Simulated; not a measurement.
# HfMo: energies, forces and stress near the listed structure

A set of self-consistent runs on HfMo under moves of single atoms, random distortions, swapped elements, other functionals, to map its energy surface near the listed cell.

Program: an electronic-structure code. Level of theory: DFT PBE, scalar-relativistic, plane waves, PAW. These are calculated values, not measurements.

## 1. The system as given

It takes space group Cmmm (No. 65, orthorhombic). The conventional cell has a = 3.342 Å, b = 4.945 Å, c = 4.447 Å, α = 90.00°, β = 90.00°, γ = 90.00°. Around Hf (site symmetry mmm) lie 4 Mo at 2.78 Å and 4 Hf at 2.98 Å. Around Mo (site symmetry mmm) lie 4 Hf at 2.78 Å and 4 Mo at 2.98 Å.

Coordinates:

```
CELL_PARAMETERS angstrom
1.67120 -2.47247 0.00000
1.67120 2.47247 0.00000
0.00000 0.00000 4.44701
ATOMIC_POSITIONS crystal
Hf 0.00000 0.00000 0.00000
Mo 0.50000 0.50000 0.50000
```

The structure comes from the Materials Project (structure only).

## 2. One element swapped, cell strained: Hf → Au, first probe

Against the listed cell: Au takes all sites of Hf, and lengths are scaled by 0.929 as a first guess of the size; strain xx, yy, zz, yz, xz, xy = +4.3, +4.3, +4.3, +0.0, +0.0, +0.0 %.

Contents of input.yaml:

```yaml
crystal:
  lattice:
    - [1.6185781247, -2.3946102316, 0.0]
    - [1.6185781247, 2.3946102316, 0.0]
    - [0.0, 0.0, 4.3069768133]
  atoms:
    - { symbol: Au, position: [0.0, 0.0, 0.0] }
    - { symbol: Mo, position: [0.5, 0.5, 0.5] }
basis:
  ecutwfc: 420
kpoints:
  mp_grid: { grid: [6, 6, 4] }
hamiltonian:
  xc: pbe
scf:
  occupations: { method: gaussian, width: 0.1 }
output:
  forces: true
  stress: true
  eigenvalues: true
```

Started as:

```console
$ dft run input.yaml --threads 1 --pin off --max-ram 1331MiB --backend cpu --events-out ev --progress --plain --runs-dir out
```

The program printed, shortened:

```text
[...]
SCF converged after 6 iterations
Free energy (F): -18104.128065 eV
[...]
E sigma→0 (E₀):  -18104.122909 eV
Entropy (-TS):   -0.010311 eV (-5.155 meV/atom)
Fermi energy:    20.600787 eV
[...]
--- Forces (eV/Å), atoms counted from 1 ---
  atom   1  Au     0.00000000     0.00000000     0.00000000
  atom   2  Mo    -0.00000000     0.00000000     0.00000000
[...]
--- Stress (GPa, compression-positive) ---
       13.445224       0.000000      -0.000000
        0.000000     -23.369267      -0.000000
       -0.000000      -0.000000      24.124318
  P = ⅓ Tr σ = 4.7334 GPa (47.334 kbar)
--- Band table (eV; the first three rows and the last of 39) ---
  k-point 0: bands = ["-85.5306", "-40.6692", "-37.0465", "-36.8974", "-36.8317", "-14.8504", "-14.3943", "-14.2723", "11.4284", "13.8270", "14.8090", "15.5024", "16.0483", "16.9860", "18.8994", "19.0765", "21.4574", "21.5303", "22.0087", "23.1196", "29.2246"]
[...]
```

Run time: 0.97 s. Hardware: 1 thread of an x86-64 CPU, shared host; peak memory 0.44 GiB.

## 3. One element swapped, cell strained: Hf → Au

Changes to input.yaml since step 2:

```diff
@@ -11,3 +11,3 @@
 kpoints:
-  mp_grid: { grid: [6, 6, 4] }
+  mp_grid: { grid: [16, 16, 10] }
 hamiltonian:
```

Started as:

```console
$ dft run input.yaml --threads 1 --pin off --max-ram 1331MiB --backend cpu --events-out ev --progress --plain --runs-dir out
```

The program printed, shortened:

```text
Warning: RAYON_NUM_THREADS=1 ignored (pool sized by the plan → 1); use --threads N
[...]
Pseudopotentials: kind: paw
Pseudopotential: Au, paw, valence charge 19, recommended cutoff 420 eV (normal), Au.paw
Pseudopotential: Mo, paw, valence charge 14, recommended cutoff 420 eV (normal), Mo.paw
Functional definition: PBE
[...]
Crystal: 2 atoms, lattice volume = 33.387 Å³
Basis set: ecut = 420 eV, 643 PW (Γ), exchange–correlation on 40×40×60 points (8 copies of the dense FFT grid, shifted against one another)
Bands: 21, of which v1, the nominal top of the filled ones, is band 17 counted from 1 (16 counted from 0)
Symmetry: 8 space group operations
Space group: Cmmm (ITA 65), of the structure as read, at distance tolerance 3.2e-5 Å
k-points: 438 of 2560
[...]
SCF iter   1: F=—  HF=-18104.109157 eV  |F-HF|=—  |Δ(HF+E_count)|=         —  Δρ=8.97e-3  dr2=4.41e-2  ethr=1.77e-3  ⟨swp⟩=4.6  Hψ=35438  notcnv=0
[...]
SCF iter   6: F=-18104.103470 eV  HF=-18104.103470 eV  |F-HF|=8.24e-9  |Δ(HF+E_count)|=   5.09e-8  Δρ=1.35e-5  dr2=3.56e-8  ethr=3.03e-10  ⟨swp⟩=5.8  Hψ=40794  notcnv=0
[...]
SCF converged after 6 iterations
Free energy (F): -18104.103470 eV
[...]
E sigma→0 (E₀):  -18104.097580 eV
Entropy (-TS):   -0.011780 eV (-5.890 meV/atom)
Fermi energy:    20.603284 eV
[...]
--- Forces (eV/Å), atoms counted from 1 ---
  atom   1  Au    -0.00000000     0.00000000     0.00000000
  atom   2  Mo     0.00000000    -0.00000000     0.00000000
[...]
--- Stress (GPa, compression-positive) ---
       13.694105       0.000000      -0.000000
        0.000000     -22.414959      -0.000000
       -0.000000      -0.000000      23.743809
  P = ⅓ Tr σ = 5.0077 GPa (50.077 kbar)
--- Band table (eV; the first three rows and the last of 438) ---
  k-point 0: bands = ["-85.5542", "-40.6381", "-37.0704", "-36.9186", "-36.8550", "-14.8139", "-14.3612", "-14.2519", "11.4182", "13.8233", "14.7889", "15.4919", "16.0311", "16.9654", "18.9107", "19.0995", "21.4586", "21.5546", "22.0310", "23.1418", "29.2313"]
[...]
```

It took 7.4 s on 1 thread of an x86-64 CPU, shared host; peak memory 0.64 GiB.

## 4. A random distortion, cell strained

Against the listed cell: strain xx, yy, zz, yz, xz, xy = +7.9, +4.3, +2.4, +1.0, -0.1, +0.5 %; atoms moved by 0.15 Å root mean square, at most 0.15 Å.

Contents of input.yaml:

```yaml
crystal:
  lattice:
    - [1.7905400134, -2.5707899209, -0.026352605]
    - [1.8152152341, 2.5874685318, 0.0221077482]
    - [-0.005647704, 0.0435807078, 4.5556959488]
  atoms:
    - { symbol: Hf, position: [-0.0349430847, 0.0253691459, -0.000541937] }
    - { symbol: Mo, position: [0.5349430847, 0.4746308541, 0.500541937] }
basis:
  ecutwfc: 420
kpoints:
  mp_grid: { grid: [12, 12, 8] }
hamiltonian:
  xc: pbe
scf:
  occupations: { method: gaussian, width: 0.1 }
output:
  forces: true
  stress: true
  eigenvalues: true
```

Started as:

```console
$ dft run input.yaml --threads 1 --pin off --max-ram 1331MiB --backend cpu --events-out ev --progress --plain --runs-dir out
```

The program printed, shortened:

```text
Warning: RAYON_NUM_THREADS=1 ignored (pool sized by the plan → 1); use --threads N
[...]
Pseudopotentials: kind: paw
Pseudopotential: Hf, paw, valence charge 26, recommended cutoff 420 eV (normal), Hf.paw
Pseudopotential: Mo, paw, valence charge 14, recommended cutoff 420 eV (normal), Mo.paw
Functional definition: PBE
[...]
Crystal: 2 atoms, lattice volume = 42.362 Å³
Basis set: ecut = 420 eV, 831 PW (Γ), exchange–correlation on 48×48×64 points (8 copies of the dense FFT grid, shifted against one another)
Bands: 24, of which v1, the nominal top of the filled ones, is band 20 counted from 1 (19 counted from 0)
Symmetry: 1 space group operations
Space group: P1 (ITA 1), of the structure as read, at distance tolerance 3.5e-5 Å
k-points: 580 of 1152 (time reversal used)
[...]
SCF iter   1: F=—  HF=-20676.788434 eV  |F-HF|=—  |Δ(HF+E_count)|=         —  Δρ=6.33e-3  dr2=1.00e-2  ethr=1.77e-3  ⟨swp⟩=4.8  Hψ=50039  notcnv=0
[...]
SCF iter   7: F=-20676.788020 eV  HF=-20676.788020 eV  |F-HF|=8.23e-9  |Δ(HF+E_count)|=   1.49e-8  Δρ=6.68e-6  dr2=2.05e-8  ethr=2.50e-10  ⟨swp⟩=4.1  Hψ=47460  notcnv=0
[...]
SCF converged after 7 iterations
Free energy (F): -20676.788020 eV
[...]
E sigma→0 (E₀):  -20676.782337 eV
Entropy (-TS):   -0.011367 eV (-5.683 meV/atom)
Fermi energy:    17.579398 eV
[...]
--- Forces (eV/Å), atoms counted from 1 ---
  atom   1  Hf     0.14666868    -0.45985120     0.02310617
  atom   2  Mo    -0.14666790     0.45982849    -0.02310146
[...]
--- Stress (GPa, compression-positive) ---
      -16.735418      -0.064655       0.038108
       -0.064655     -15.570696      -0.556872
        0.038108      -0.556872     -15.291737
  P = ⅓ Tr σ = -15.8660 GPa (-158.660 kbar)
--- Band table (eV; the first three rows and the last of 580) ---
  k-point 0: bands = ["-44.0830", "-42.9734", "-16.9925", "-16.9362", "-16.9270", "-12.6644", "-12.5478", "-12.4832", "5.9215", "5.9567", "5.9635", "5.9824", "5.9851", "5.9884", "5.9973", "11.0295", "14.2271", "16.0223", "17.1157", "17.9220", "18.7489", "18.9338", "19.8278", "19.9414"]
[...]
```

Wall time 25 s (1 thread of an x86-64 CPU, shared host); peak memory 0.91 GiB.

Sizes of the forces (eV/Å): Hf1 0.48, Mo2 0.48.

## 5. Another functional, on a distorted cell: r2SCAN

The change: strain xx, yy, zz, yz, xz, xy = -2.1, -2.1, -2.1, +0.0, +0.0, +0.0 %.

Contents of input.yaml:

```yaml
crystal:
  lattice:
    - [1.6359411062, -2.4202979463, 0.0]
    - [1.6359411062, 2.4202979463, 0.0]
    - [0.0, 0.0, 4.3531790679]
  atoms:
    - { symbol: Hf, position: [0.0, 0.0, 0.0] }
    - { symbol: Mo, position: [0.5, 0.5, 0.5] }
basis:
  ecutwfc: 500
kpoints:
  mp_grid: { grid: [16, 16, 10] }
hamiltonian:
  xc: r2scan
scf:
  occupations: { method: gaussian, width: 0.1 }
output:
  forces: true
  stress: true
  eigenvalues: true
  populations: true
```

Started as:

```console
$ dft run input.yaml --threads 1 --pin off --max-ram 1331MiB --backend cpu --events-out ev --progress --plain --runs-dir out
```

The program printed, shortened:

```text
Warning: RAYON_NUM_THREADS=1 ignored (pool sized by the plan → 1); use --threads N
[...]
Pseudopotentials: kind: paw
Pseudopotential: Hf, paw, valence charge 26, recommended cutoff 500 eV (meta_gga), Hf.paw
Pseudopotential: Mo, paw, valence charge 14, recommended cutoff 500 eV (meta_gga), Mo.paw
Functional definition: r2SCAN
[...]
Crystal: 2 atoms, lattice volume = 34.473 Å³
Basis set: ecut = 500 eV, 879 PW (Γ), exchange–correlation on 96×96×128 points (64 copies of the dense FFT grid, shifted against one another)
Bands: 24, of which v1, the nominal top of the filled ones, is band 20 counted from 1 (19 counted from 0)
Symmetry: 8 space group operations
Space group: Cmmm (ITA 65), of the structure as read, at distance tolerance 3.3e-5 Å
k-points: 438 of 2560
[...]
SCF iter   1: F=—  HF=-20700.379071 eV  |F-HF|=—  |Δ(HF+E_count)|=         —  Δρ=1.16e-2  dr2=4.55e-2  dr2_τ=3.98e-2  ethr=1.77e-3  ⟨swp⟩=4.8  Hψ=38106  notcnv=0
[...]
SCF iter   9: F=-20700.393207 eV  HF=-20700.393207 eV  |F-HF|=4.71e-9  |Δ(HF+E_count)|=   1.15e-8  Δρ=2.59e-6  dr2=5.93e-9  dr2_τ=1.36e-10  ethr=2.50e-10  ⟨swp⟩=4.3  Hψ=36262  notcnv=0
[...]
SCF converged after 9 iterations
Free energy (F): -20700.393207 eV
[...]
E sigma→0 (E₀):  -20700.389252 eV
Entropy (-TS):   -0.007910 eV (-3.955 meV/atom)
Fermi energy:    21.996898 eV
[...]
--- Forces (eV/Å), atoms counted from 1 ---
  atom   1  Hf    -0.00000000     0.00000000     0.00000000
  atom   2  Mo     0.00000000    -0.00000000     0.00000000
[...]
--- Stress (GPa, compression-positive) ---
       10.434932       0.000000       0.000000
        0.000000       7.926448      -0.000000
        0.000000      -0.000000      10.511248
  P = ⅓ Tr σ = 9.6242 GPa (96.242 kbar)
--- Band table (eV; the first three rows and the last of 438) ---
[... band rows left out ...]
[...]
--- Löwdin populations: 2 sites ---
  site symbol       q [e]
     0     Hf     25.8499
     1     Mo     14.0409
  spilling = 0.002729 (of n_electrons = 40.000000)
```

Run time: 24 s. Hardware: 1 thread of an x86-64 CPU, shared host; peak memory 0.78 GiB.

Per atom:

```csv
atom,Löwdin electrons
Hf1,25.85
Mo2,14.04
```

## 6. A single atom displaced

What differs from the listed cell: atom 2 (Mo) moved by 0.37 Å.

Contents of input.yaml:

```yaml
crystal:
  lattice:
    - [1.6712035, -2.472467, 0.0]
    - [1.6712035, 2.472467, 0.0]
    - [0.0, 0.0, 4.447011]
  atoms:
    - { symbol: Hf, position: [0.0, 0.0, 0.0] }
    - { symbol: Mo, position: [0.608017475, 0.5494079971, 0.5504878445] }
basis:
  ecutwfc: 420
kpoints:
  mp_grid: { grid: [14, 14, 8] }
hamiltonian:
  xc: pbe
scf:
  occupations: { method: gaussian, width: 0.1 }
output:
  forces: true
  stress: true
  eigenvalues: true
  populations: true
```

Started as:

```console
$ dft run input.yaml --threads 1 --pin off --max-ram 1331MiB --backend cpu --events-out ev --progress --plain --runs-dir out
```

The program printed, shortened:

```text
Warning: RAYON_NUM_THREADS=1 ignored (pool sized by the plan → 1); use --threads N
[...]
Pseudopotentials: kind: paw
Pseudopotential: Hf, paw, valence charge 26, recommended cutoff 420 eV (normal), Hf.paw
Pseudopotential: Mo, paw, valence charge 14, recommended cutoff 420 eV (normal), Mo.paw
Functional definition: PBE
[...]
Crystal: 2 atoms, lattice volume = 36.750 Å³
Basis set: ecut = 420 eV, 699 PW (Γ), exchange–correlation on 40×40×60 points (8 copies of the dense FFT grid, shifted against one another)
Bands: 24, of which v1, the nominal top of the filled ones, is band 20 counted from 1 (19 counted from 0)
Symmetry: 1 space group operations
Space group: P1 (ITA 1), of the structure as read, at distance tolerance 3.3e-5 Å
k-points: 788 of 1568 (time reversal used)
[...]
SCF iter   1: F=—  HF=-20676.745730 eV  |F-HF|=—  |Δ(HF+E_count)|=         —  Δρ=6.29e-3  dr2=1.92e-2  ethr=1.77e-3  ⟨swp⟩=5.3  Hψ=70290  notcnv=0
[...]
SCF iter   7: F=-20676.743733 eV  HF=-20676.743733 eV  |F-HF|=5.18e-8  |Δ(HF+E_count)|=   2.05e-7  Δρ=8.58e-6  dr2=3.74e-8  ethr=2.50e-10  ⟨swp⟩=3.5  Hψ=89489  notcnv=0
[...]
SCF converged after 7 iterations
Free energy (F): -20676.743733 eV
[...]
E sigma→0 (E₀):  -20676.738628 eV
Entropy (-TS):   -0.010211 eV (-5.105 meV/atom)
Fermi energy:    20.626797 eV
[...]
--- Forces (eV/Å), atoms counted from 1 ---
  atom   1  Hf     1.66468365    -0.26207644     2.01666179
  atom   2  Mo    -1.66466158     0.26205857    -2.01696251
[...]
--- Stress (GPa, compression-positive) ---
        4.286357       0.605991       4.833242
        0.605990       1.175552      -0.559130
        4.833240      -0.559129       9.899827
  P = ⅓ Tr σ = 5.1206 GPa (51.206 kbar)
--- Band table (eV; the first three rows and the last of 788) ---
[... band rows left out ...]
[...]
--- Löwdin populations: 2 sites ---
  site symbol       q [e]
     0     Hf     25.8528
     1     Mo     14.0413
  spilling = 0.002647 (of n_electrons = 40.000000)
```

It took 40 s on 1 thread of an x86-64 CPU, shared host; peak memory 1 GiB.

By site:

```csv
atom,Löwdin electrons
Hf1,25.85
Mo2,14.04
```

Sizes of the forces (eV/Å): Hf1 2.63, Mo2 2.63.

## 7. A random distortion, cell strained

The change: strain xx, yy, zz, yz, xz, xy = +0.9, +0.1, +0.7, -0.1, -0.4, -0.1 %; atoms moved by 0.25 Å root mean square, at most 0.25 Å.

Contents of input.yaml:

```yaml
crystal:
  lattice:
    - [1.6890496657, -2.4761583006, -0.0043270424]
    - [1.6839069343, 2.4726821973, -0.0077390469]
    - [-0.0160537097, -0.0030684376, 4.4800967618]
  atoms:
    - { symbol: Hf, position: [0.0480818957, -0.0351750295, -0.0315290428] }
    - { symbol: Mo, position: [0.4519181043, 0.5351750295, 0.5315290428] }
basis:
  ecutwfc: 420
kpoints:
  mp_grid: { grid: [14, 14, 8] }
hamiltonian:
  xc: pbe
scf:
  occupations: { method: gaussian, width: 0.1 }
output:
  forces: true
  stress: true
  eigenvalues: true
```

Started as:

```console
$ dft run input.yaml --threads 1 --pin off --max-ram 1331MiB --backend cpu --events-out ev --progress --plain --runs-dir out
```

The program printed, shortened:

```text
Warning: RAYON_NUM_THREADS=1 ignored (pool sized by the plan → 1); use --threads N
[...]
Pseudopotentials: kind: paw
Pseudopotential: Hf, paw, valence charge 26, recommended cutoff 420 eV (normal), Hf.paw
Pseudopotential: Mo, paw, valence charge 14, recommended cutoff 420 eV (normal), Mo.paw
Functional definition: PBE
[...]
Crystal: 2 atoms, lattice volume = 37.391 Å³
Basis set: ecut = 420 eV, 715 PW (Γ), exchange–correlation on 48×40×60 points (8 copies of the dense FFT grid, shifted against one another)
Bands: 24, of which v1, the nominal top of the filled ones, is band 20 counted from 1 (19 counted from 0)
Symmetry: 1 space group operations
Space group: P1 (ITA 1), of the structure as read, at distance tolerance 3.3e-5 Å
k-points: 788 of 1568 (time reversal used)
[...]
SCF iter   1: F=—  HF=-20676.734554 eV  |F-HF|=—  |Δ(HF+E_count)|=         —  Δρ=6.48e-3  dr2=1.01e-2  ethr=1.77e-3  ⟨swp⟩=5.1  Hψ=69672  notcnv=0
[...]
SCF iter   7: F=-20676.733393 eV  HF=-20676.733393 eV  |F-HF|=5.47e-9  |Δ(HF+E_count)|=   5.82e-8  Δρ=7.52e-6  dr2=1.89e-8  ethr=2.50e-10  ⟨swp⟩=5.0  Hψ=76451  notcnv=0
[...]
SCF converged after 7 iterations
Free energy (F): -20676.733393 eV
[...]
E sigma→0 (E₀):  -20676.728711 eV
Entropy (-TS):   -0.009365 eV (-4.682 meV/atom)
Fermi energy:    20.314141 eV
[...]
--- Forces (eV/Å), atoms counted from 1 ---
  atom   1  Hf    -0.24333858     0.90615951     2.01065192
  atom   2  Mo     0.24333797    -0.90617205    -2.01069252
[...]
--- Stress (GPa, compression-positive) ---
        6.435801       0.533750      -0.512031
        0.533750       1.958750       2.674144
       -0.512031       2.674143       5.607567
  P = ⅓ Tr σ = 4.6674 GPa (46.674 kbar)
--- Band table (eV; the first three rows and the last of 788) ---
  k-point 0: bands = ["-40.9980", "-40.1357", "-14.3333", "-14.0817", "-14.0165", "-9.6252", "-9.3931", "-9.2610", "9.0397", "9.0792", "9.0862", "9.1094", "9.1272", "9.1339", "9.1507", "13.3885", "16.2437", "18.4187", "19.7719", "20.3666", "21.6223", "21.6909", "21.9680", "23.6723"]
[...]
```

Run time: 31 s. Hardware: 1 thread of an x86-64 CPU, shared host; peak memory 1 GiB.

## 8. One atom moved

What differs from the listed cell: atom 2 (Mo) moved by 0.38 Å.

Contents of input.yaml:

```yaml
crystal:
  lattice:
    - [1.6712035, -2.472467, 0.0]
    - [1.6712035, 2.472467, 0.0]
    - [0.0, 0.0, 4.447011]
  atoms:
    - { symbol: Hf, position: [0.0, 0.0, 0.0] }
    - { symbol: Mo, position: [0.6121945951, 0.6121945951, 0.5] }
basis:
  ecutwfc: 420
kpoints:
  mp_grid: { grid: [14, 14, 8] }
hamiltonian:
  xc: pbe
scf:
  occupations: { method: gaussian, width: 0.1 }
output:
  forces: true
  stress: true
  eigenvalues: true
```

Started as:

```console
$ dft run input.yaml --threads 1 --pin off --max-ram 1331MiB --backend cpu --events-out ev --progress --plain --runs-dir out
```

The program printed, shortened:

```text
Warning: RAYON_NUM_THREADS=1 ignored (pool sized by the plan → 1); use --threads N
[...]
Pseudopotentials: kind: paw
Pseudopotential: Hf, paw, valence charge 26, recommended cutoff 420 eV (normal), Hf.paw
Pseudopotential: Mo, paw, valence charge 14, recommended cutoff 420 eV (normal), Mo.paw
Functional definition: PBE
[...]
Crystal: 2 atoms, lattice volume = 36.750 Å³
Basis set: ecut = 420 eV, 699 PW (Γ), exchange–correlation on 40×40×60 points (8 copies of the dense FFT grid, shifted against one another)
Bands: 24, of which v1, the nominal top of the filled ones, is band 20 counted from 1 (19 counted from 0)
Symmetry: 4 space group operations
Space group: Amm2 (ITA 38), of the structure as read, at distance tolerance 3.3e-5 Å
k-points: 285 of 1568 (time reversal used)
[...]
SCF iter   1: F=—  HF=-20676.814453 eV  |F-HF|=—  |Δ(HF+E_count)|=         —  Δρ=7.62e-3  dr2=3.70e-2  ethr=1.77e-3  ⟨swp⟩=5.3  Hψ=25494  notcnv=0
[...]
SCF iter   7: F=-20676.810560 eV  HF=-20676.810560 eV  |F-HF|=3.63e-8  |Δ(HF+E_count)|=   1.17e-7  Δρ=6.48e-6  dr2=1.74e-8  ethr=2.50e-10  ⟨swp⟩=5.4  Hψ=29691  notcnv=0
the search or the solves at the SCF's close seem to have found levels that the self-consistency loop had missed (the run counts 1). By its estimate they hold under 1e-12 electrons; where the run keeps them, the occupations were computed again with them
[...]
SCF converged after 7 iterations
Free energy (F): -20676.810560 eV
[...]
E sigma→0 (E₀):  -20676.806817 eV
Entropy (-TS):   -0.007486 eV (-3.743 meV/atom)
Fermi energy:    20.571358 eV
[...]
--- Forces (eV/Å), atoms counted from 1 ---
  atom   1  Hf     1.64481454     0.00000000     0.00000000
  atom   2  Mo    -1.64473042     0.00000000     0.00000000
[...]
--- Stress (GPa, compression-positive) ---
       -1.543740       0.000000       0.000000
        0.000000      -1.094445       0.000000
        0.000000       0.000000       9.766505
  P = ⅓ Tr σ = 2.3761 GPa (23.761 kbar)
--- Band table (eV; the first three rows and the last of 285) ---
[... band rows left out ...]
[...]
```

Run time: 14 s. Hardware: 1 thread of an x86-64 CPU, shared host; peak memory 0.67 GiB.

Sizes of the forces (eV/Å): Hf1 1.64, Mo2 1.64.

## 9. All points side by side

```
step                                             case  energy (meV/atom)  pressure (GPa)  largest force (eV/Å)  gap on the mesh (eV)
   3      one element swapped, cell strained: Hf → Au                n/a             5.0                  0.00                  0.00
   4               a random distortion, cell strained               +0.0           -15.9                  0.48                  0.00
   5  another functional, on a distorted cell: r2SCAN                n/a             9.6                  0.00                  0.00
   6                          a single atom displaced             +21.9*             5.1                  2.63                  0.00
   7               a random distortion, cell strained             +26.8*             4.7                  2.22                  0.00
   8                                   one atom moved             -12.2*             2.4                  1.64                  0.00
```

Energies are counted from step 4, with the smearing taken to zero; a star marks another k mesh, which can shift energies by itself, so starred rows don't rank against the others. Other atoms or functionals have another zero of energy (n/a). A gap of 0.00 means none on the mesh at this level.

Among the distorted cells of the listed formula and level the largest force, 2.63 eV/Å, comes in step 6, shared by 2 atoms. The distorted cells of the listed formula and level show no gap on the mesh. Spin-orbit coupling is left out for Au, Hf.
